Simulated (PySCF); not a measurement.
# Phosphorus: the same states on changed settings

Aim: see what changed settings do to total energies and their difference. A sound run of the same states serves as the yardstick.

Method: unrestricted determinants in a Gaussian basis, no spin-orbit coupling in the energies. Code: PySCF 2.14.0.

### Step 1. The system

* Element: phosphorus (Z = 15)
* Basis: Sapporo-DZP-2012
* Hamiltonian: scalar relativity by spin-free X2C-1e
* State 1: P⁺: [Ne] 3s2 3p2, high-spin 3P determinant
* State 2: P²⁺: [Ne] 3s2 3p1, 2P determinant
* Methods: UHF, B3LYP, M06-2X, MP2, CCSD(T)
* Core shells frozen in the correlated runs: valence: [Ne] (for P⁺)

The outer shells:

P+ [Ne] 3s2 3p2
```
[Ne] core
3s [↑↓]
3p [↑ ][↑ ][  ]
```

P2+ [Ne] 3s2 3p1
```
[Ne] core
3s [↑↓]
3p [↑ ][  ][  ]
```

The sound run (Sapporo-DZP-2012, the spin-free X2C one-electron Hamiltonian (Gaussian nucleus), symmetry-adapted start, fine grid, valence correlation) gave:

```
species             method  energy (hartree)
     P⁺                UHF        -341.04924
     P⁺              B3LYP        -341.60401
     P⁺             M06-2X        -341.56188
     P⁺      MP2 (valence)        -341.09918
     P⁺  CCSD(T) (valence)        -341.12246
    P²⁺                UHF        -340.34366
    P²⁺              B3LYP        -340.87741
    P²⁺             M06-2X        -340.84048
    P²⁺      MP2 (valence)        -340.38102
    P²⁺  CCSD(T) (valence)        -340.40174
```

One driver process ran all states and methods and kept the integrals in memory. Each run is shown as a PySCF script that sums up its settings (the driver passes frozen orbitals as a list and adds second-order terms of double hybrids); the logs are those of the runs themselves.

It was started by

```
$ OMP_NUM_THREADS=1 python atomrun2.py TASK.json OUT
```

The integrals over 27 functions and the set-up took 0.02 s of CPU time.

### Step 2. Changed run, P⁺, method by method

#### UHF

File input.py:

```python
from pyscf import gto, scf, dft, mp, cc
import basis_set_exchange as bse
mol = gto.M(atom="P 0 0 0", charge=1, spin=2, symmetry="D2h",
            basis=gto.basis.parse(bse.get_basis("Sapporo-DZP-2012", elements=["P"], fmt="nwchem", header=False)),
            nucmod="G")
mf = scf.UHF(mol).sfx2c1e()
mf.irrep_nelec = {'Ag': (3, 3), 'B1u': (2, 1), 'B2u': (2, 1), 'B3u': (1, 1)}
mf.init_guess = "sap"
mf.max_cycle = 8
mf.kernel()
```

Log:

```text
damping factor = 0
level_shift factor = 0
DIIS = <class 'pyscf.scf.diis.CDIIS'>
diis_start_cycle = 1
diis_space = 10
diis_damp = 0
SCF conv_tol = 1e-09
SCF conv_tol_grad = None
number electrons alpha = 8  beta = 6
irrep_nelec {'Ag': (3, 3), 'B1g': (0, 0), 'B2g': (0, 0), 'B3g': (0, 0), 'B1u': (2, 1), 'B2u': (2, 1), 'B3u': (1, 1)}
alpha HOMO (B1u) = -0.382204652090321  LUMO (B3u) = -0.68329530554939

WARN: HOMO -0.382204652090321 >= LUMO -0.68329530554939

cycle= 1 E= -341.030632775162  delta_E= -0.107  |g|= 0.161  |ddm|= 1.55
alpha HOMO (B1u) = -0.730124249685241  LUMO (B3u) = -0.374006626462776
  HOMO = -0.730124249685  LUMO = -0.374006626463  gap/eV = 9.69045
cycle= 2 E= -341.047146856033  delta_E= -0.0165  |g|= 0.0407  |ddm|= 0.258
alpha HOMO (B1u) = -0.723650695178392  LUMO (B3u) = -0.345512313052698
  HOMO = -0.723650695178  LUMO = -0.345512313053  gap/eV = 10.28967
cycle= 3 E= -341.049056434019  delta_E= -0.00191  |g|= 0.0118  |ddm|= 0.0928
alpha HOMO (B2u) = -0.724269389470896  LUMO (B3u) = -0.340137462548201
  HOMO = -0.724269389471  LUMO = -0.340137462548  gap/eV = 10.45276
cycle= 4 E= -341.049237934017  delta_E= -0.000181  |g|= 0.00244  |ddm|= 0.0319
alpha HOMO (B2u) = -0.72516928444804  LUMO (B3u) = -0.340225902462718
  HOMO = -0.725169284448  LUMO = -0.340225902463  gap/eV = 10.47484
cycle= 5 E= -341.049244473889  delta_E= -6.54e-06  |g|= 0.000274  |ddm|= 0.0065
alpha HOMO (B2u) = -0.725140812585851  LUMO (B3u) = -0.340074667616335
  HOMO = -0.725140812586  LUMO = -0.340074667616  gap/eV = 10.47818
cycle= 6 E= -341.049244533977  delta_E= -6.01e-08  |g|= 3.01e-05  |ddm|= 0.000646
alpha HOMO (B2u) = -0.72513492196191  LUMO (B3u) = -0.340076020951518
  HOMO = -0.725134921962  LUMO = -0.340076020952  gap/eV = 10.47799
cycle= 7 E= -341.04924453476  delta_E= -7.83e-10  |g|= 1.99e-06  |ddm|= 8.48e-05
converged SCF energy = -341.04924453476  <S^2> = 2.0129671  2S+1 = 3.0086323
```

Time after the integrals: 0.05 s (1 thread of Neoverse-V2, shared host).

The occupied shells:

```
shell  electrons  mean orbital energy (eV)  spread (eV)  rms radius (bohr)
 1s α          1                   -2193.5            0              0.120
 1s β          1                   -2193.0            0              0.120
 2s α          1                   -216.63            0              0.561
 2s β          1                   -216.17            0              0.561
 2p α          3                   -158.54        0.431              0.539
 2p β          3                   -157.67        0.547              0.539
 3s α          1                   -31.059            0               1.98
 3s β          1                   -25.521            0               1.98
 3p α          2                   -19.732            0               2.30
```

⟨S²⟩ = 2.013, ⟨L²⟩ = 2.04.

#### B3LYP

input.py, as changed from the run before:

```diff
@@ -5,3 +5,3 @@
             nucmod="G")
-mf = scf.UHF(mol).sfx2c1e()
+mf = dft.UKS(mol, xc="B3LYP").sfx2c1e()
 mf.irrep_nelec = {'Ag': (3, 3), 'B1u': (2, 1), 'B2u': (2, 1), 'B3u': (1, 1)}
```

Log:

```text
damping factor = 0
level_shift factor = 0
DIIS = <class 'pyscf.scf.diis.CDIIS'>
diis_start_cycle = 1
diis_space = 10
diis_damp = 0
SCF conv_tol = 1e-09
SCF conv_tol_grad = None
number electrons alpha = 8  beta = 6
irrep_nelec {'Ag': (3, 3), 'B1g': (0, 0), 'B2g': (0, 0), 'B3g': (0, 0), 'B1u': (2, 1), 'B2u': (2, 1), 'B3u': (1, 1)}
XC functionals = B3LYP
    P. J. Stephens, F. J. Devlin, C. F. Chabalowski, and M. J. Frisch.,  J. Phys. Chem. 98, 11623 (1994)
alpha HOMO (B1u) = -0.559597661064769  LUMO (B3u) = -0.593949017100444

WARN: HOMO -0.559597661064769 >= LUMO -0.593949017100444

cycle= 1 E= -341.596324196537  delta_E= -0.0956  |g|= 0.211  |ddm|= 1.75
alpha HOMO (B2u) = -0.571742383716424  LUMO (B3u) = -0.495116477272099
  HOMO = -0.571742383716  LUMO = -0.495116477272  gap/eV = 2.08510
cycle= 2 E= -341.603343133399  delta_E= -0.00702  |g|= 0.0828  |ddm|= 0.179
alpha HOMO (B2u) = -0.585212109500185  LUMO (B3u) = -0.504942096600965
  HOMO = -0.5852121095  LUMO = -0.504942096601  gap/eV = 2.18426
cycle= 3 E= -341.603997162095  delta_E= -0.000654  |g|= 0.00369  |ddm|= 0.0392
alpha HOMO (B2u) = -0.586235575503299  LUMO (B3u) = -0.503971421252304
  HOMO = -0.586235575503  LUMO = -0.503971421252  gap/eV = 2.23852
cycle= 4 E= -341.604008700593  delta_E= -1.15e-05  |g|= 0.000589  |ddm|= 0.00521
alpha HOMO (B2u) = -0.585998195075108  LUMO (B3u) = -0.503392799334172
  HOMO = -0.585998195075  LUMO = -0.503392799334  gap/eV = 2.24781
cycle= 5 E= -341.604009085449  delta_E= -3.85e-07  |g|= 7.84e-05  |ddm|= 0.00107
alpha HOMO (B2u) = -0.58605374058409  LUMO (B3u) = -0.503439187900479
  HOMO = -0.586053740584  LUMO = -0.5034391879  gap/eV = 2.24806
cycle= 6 E= -341.604009087717  delta_E= -2.27e-09  |g|= 3.07e-06  |ddm|= 0.000119
alpha HOMO (B2u) = -0.586052486853246  LUMO (B3u) = -0.503437298272255
  HOMO = -0.586052486853  LUMO = -0.503437298272  gap/eV = 2.24807
cycle= 7 E= -341.604009087722  delta_E= -5.68e-12  |g|= 1.44e-07  |ddm|= 5.34e-06
converged SCF energy = -341.604009087722  <S^2> = 2.0036899  2S+1 = 3.0024589
```

Time after the integrals: 0.19 s (1 thread of Neoverse-V2, shared host).

#### M06-2X

input.py, as changed from the run before:

```diff
@@ -5,3 +5,3 @@
             nucmod="G")
-mf = dft.UKS(mol, xc="B3LYP").sfx2c1e()
+mf = dft.UKS(mol, xc="M062X").sfx2c1e()
 mf.irrep_nelec = {'Ag': (3, 3), 'B1u': (2, 1), 'B2u': (2, 1), 'B3u': (1, 1)}
```

Log:

```text
damping factor = 0
level_shift factor = 0
DIIS = <class 'pyscf.scf.diis.CDIIS'>
diis_start_cycle = 1
diis_space = 10
diis_damp = 0
SCF conv_tol = 1e-09
SCF conv_tol_grad = None
number electrons alpha = 8  beta = 6
irrep_nelec {'Ag': (3, 3), 'B1g': (0, 0), 'B2g': (0, 0), 'B3g': (0, 0), 'B1u': (2, 1), 'B2u': (2, 1), 'B3u': (1, 1)}
XC functionals = M062X
    Y. Zhao and D. G. Truhlar.,  Theor. Chem. Acc. 120, 215 (2008)
    Y. Zhao and D. G. Truhlar.,  Theor. Chem. Acc. 120, 215 (2008)
alpha HOMO (B1u) = -0.503490581432322  LUMO (B3u) = -0.634387063748242

WARN: HOMO -0.503490581432322 >= LUMO -0.634387063748242

cycle= 1 E= -341.554684605093  delta_E= -0.094  |g|= 0.189  |ddm|=  1.7
alpha HOMO (B2u) = -0.626032330841049  LUMO (B3u) = -0.451188623640524
  HOMO = -0.626032330841  LUMO = -0.451188623641  gap/eV = 4.75774
cycle= 2 E= -341.561530998054  delta_E= -0.00685  |g|= 0.0513  |ddm|= 0.152
alpha HOMO (B2u) = -0.632677217365114  LUMO (B3u) = -0.454046855416532
  HOMO = -0.632677217365  LUMO = -0.454046855417  gap/eV = 4.86078
cycle= 3 E= -341.561852864679  delta_E= -0.000322  |g|= 0.00568  |ddm|= 0.0277
alpha HOMO (B2u) = -0.632728472990264  LUMO (B3u) = -0.45213663031973
  HOMO = -0.63272847299  LUMO = -0.45213663032  gap/eV = 4.91415
cycle= 4 E= -341.561874816372  delta_E= -2.2e-05  |g|= 0.000618  |ddm|= 0.0112
alpha HOMO (B2u) = -0.632566275580279  LUMO (B3u) = -0.451727790393621
  HOMO = -0.63256627558  LUMO = -0.451727790394  gap/eV = 4.92087
cycle= 5 E= -341.561875268507  delta_E= -4.52e-07  |g|= 4.69e-05  |ddm|= 0.00171
alpha HOMO (B2u) = -0.632584878750015  LUMO (B3u) = -0.451739657073697
  HOMO = -0.63258487875  LUMO = -0.451739657074  gap/eV = 4.92105
cycle= 6 E= -341.561875270457  delta_E= -1.95e-09  |g|= 5.14e-06  |ddm|= 6.5e-05
alpha HOMO (B2u) = -0.632582673788795  LUMO (B3u) = -0.451735928926622
  HOMO = -0.632582673789  LUMO = -0.451735928927  gap/eV = 4.92109
cycle= 7 E= -341.561875270482  delta_E= -2.45e-11  |g|= 6.44e-07  |ddm|= 9.76e-06
converged SCF energy = -341.561875270482  <S^2> = 2.0031631  2S+1 = 3.002108
```

It took 0.31 s on 1 thread of Neoverse-V2, shared host, the integrals not counted.

#### MP2 (valence)

input.py, as changed from the run before:

```diff
@@ -5,3 +5,3 @@
             nucmod="G")
-mf = dft.UKS(mol, xc="M062X").sfx2c1e()
+mf = scf.UHF(mol).sfx2c1e()
 mf.irrep_nelec = {'Ag': (3, 3), 'B1u': (2, 1), 'B2u': (2, 1), 'B3u': (1, 1)}
@@ -10 +10,2 @@
 mf.kernel()
+mp.UMP2(mf, frozen=5).kernel()
```

This step left no log, only its results.

It took 0.01 s on 1 thread of Neoverse-V2, shared host, the integrals not counted.

With 4 electrons correlated, the MP2 correlation energy is -0.04993 hartree (-0.00841 same spin, -0.04152 opposite spin); the SCS form gives -0.05263. Largest pairs of shells: 3s-3p -0.0304, 3s-3s -0.0140, 3p-3p -0.0055.

#### CCSD(T) (valence)

input.py, as changed from the run before:

```diff
@@ -10,2 +10,3 @@
 mf.kernel()
-mp.UMP2(mf, frozen=5).kernel()
+mycc = cc.CCSD(mf, frozen=5).run()
+mycc.ccsd_t()
```

Log:

```text
CC2 = 0
CCSD nocc = (np.int64(3), np.int64(1)), nmo = (22, 22)
frozen orbitals [[0, 1, 2, 3, 4], [0, 1, 2, 3, 4]]
max_cycle = 100
direct = 0
conv_tol = 1e-08
conv_tol_normt = 1e-06
diis_space = 8
diis_start_cycle = 0
Init t2, MP2 energy = -0.0499319511049523
Init E_corr(UCCSD) = -0.0499319511070963
cycle = 1  E_corr(UCCSD) = -0.0647615685561727  dE = -0.0148296174  norm(t1,t2) = 0.0560645
cycle = 2  E_corr(UCCSD) = -0.0693935088313927  dE = -0.00463194028  norm(t1,t2) = 0.0217928
cycle = 3  E_corr(UCCSD) = -0.0721898741669364  dE = -0.00279636534  norm(t1,t2) = 0.0100063
cycle = 4  E_corr(UCCSD) = -0.0721952630000444  dE = -5.38883311e-06  norm(t1,t2) = 0.00194709
cycle = 5  E_corr(UCCSD) = -0.0722250772097325  dE = -2.98142097e-05  norm(t1,t2) = 0.000312763
cycle = 6  E_corr(UCCSD) = -0.0722128916542111  dE = 1.21855555e-05  norm(t1,t2) = 5.2461e-05
cycle = 7  E_corr(UCCSD) = -0.0722179130734663  dE = -5.02141926e-06  norm(t1,t2) = 1.27216e-05
cycle = 8  E_corr(UCCSD) = -0.0722168698443433  dE = 1.04322912e-06  norm(t1,t2) = 3.20478e-06
cycle = 9  E_corr(UCCSD) = -0.0722169476638463  dE = -7.78195031e-08  norm(t1,t2) = 3.99209e-07
cycle = 10  E_corr(UCCSD) = -0.0722169367743174  dE = 1.0889529e-08  norm(t1,t2) = 8.97121e-08
cycle = 11  E_corr(UCCSD) = -0.0722169361452195  dE = 6.29097871e-10  norm(t1,t2) = 4.74159e-08
UCCSD converged
E(UCCSD) = -341.1214614709048  E_corr = -0.07221693614521948
UCCSD(T) correction = -0.000997243902971163
```

It took 0.13 s on 1 thread of Neoverse-V2, shared host, the integrals not counted.

CCSD correlation -0.07222 hartree, triples -0.00100; total -341.122459. T1 = 0.009, largest double amplitude 0.105.

(Part 1 of 2 ends here.)
